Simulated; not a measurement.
# TaVCN (R3m): equation of state

Aim: energy against volume of TaVCN in PBEsol, for its equilibrium volume and stiffness.

All numbers are computed with an electronic-structure code; they aren't measurements. Logs are shortened: lines on timing, memory, paths and dates and some standing lists are left out, and cuts for length are marked.

## 1. Starting point

Symmetry: R3m, No. 160, trigonal system. Conventional cell: a = 3.070 Å, b = 3.070 Å, c = 14.929 Å, α = 90.00°, β = 90.00°, γ = 120.00°. Ta (site symmetry 3m) is surrounded by 3 C at 2.18 Å and 3 N at 2.21 Å. Around V (site symmetry 3m) lie 3 C at 2.05 Å and 3 N at 2.24 Å. Around N (site symmetry 3m) lie 3 Ta at 2.21 Å and 3 V at 2.24 Å. Around C (site symmetry 3m) lie 3 V at 2.05 Å and 3 Ta at 2.18 Å.

The cell comes from a database or a generator and needn't be the stable form of this composition.

## 2. Equation of state, PBEsol, collinear spin, ferromagnetic start

Potentials or basis: all-electron LAPW, scalar-relativistic.

This step only gathers the single runs of the series.

Results:

| Quantity | Value |
| --- | --- |
| Equilibrium volume | 9.82 Å³/atom |
| Bulk modulus at fixed shape and positions | 333 GPa |
| Pressure derivative of the bulk modulus | 4.3 |

Energy against volume, from the lowest point:
| volume (Å³/atom) | energy (meV/atom) |
| --- | --- |
| 9.544 | 7.98 |
| 9.747 | 0.00 |
| 9.950 | 1.12 |
| 10.153 | 10.39 |
| 10.356 | 26.99 |
| 10.559 | 50.17 |
| 10.762 | 79.24 |

Caveat: the cell was scaled at fixed shape and fractional positions, which overstates the stiffness of a crystal with free parameters, most of all of layers and chains; the starting moments weren't kept. Spin-orbit coupling is left out, which matters for the levels of Ta.

Run time: the PBEsol equation of state behind this (4 atoms in its input) took 17 min of wall time on 4 threads of Arm Neoverse V1. The host was shared, and the program was a development build.
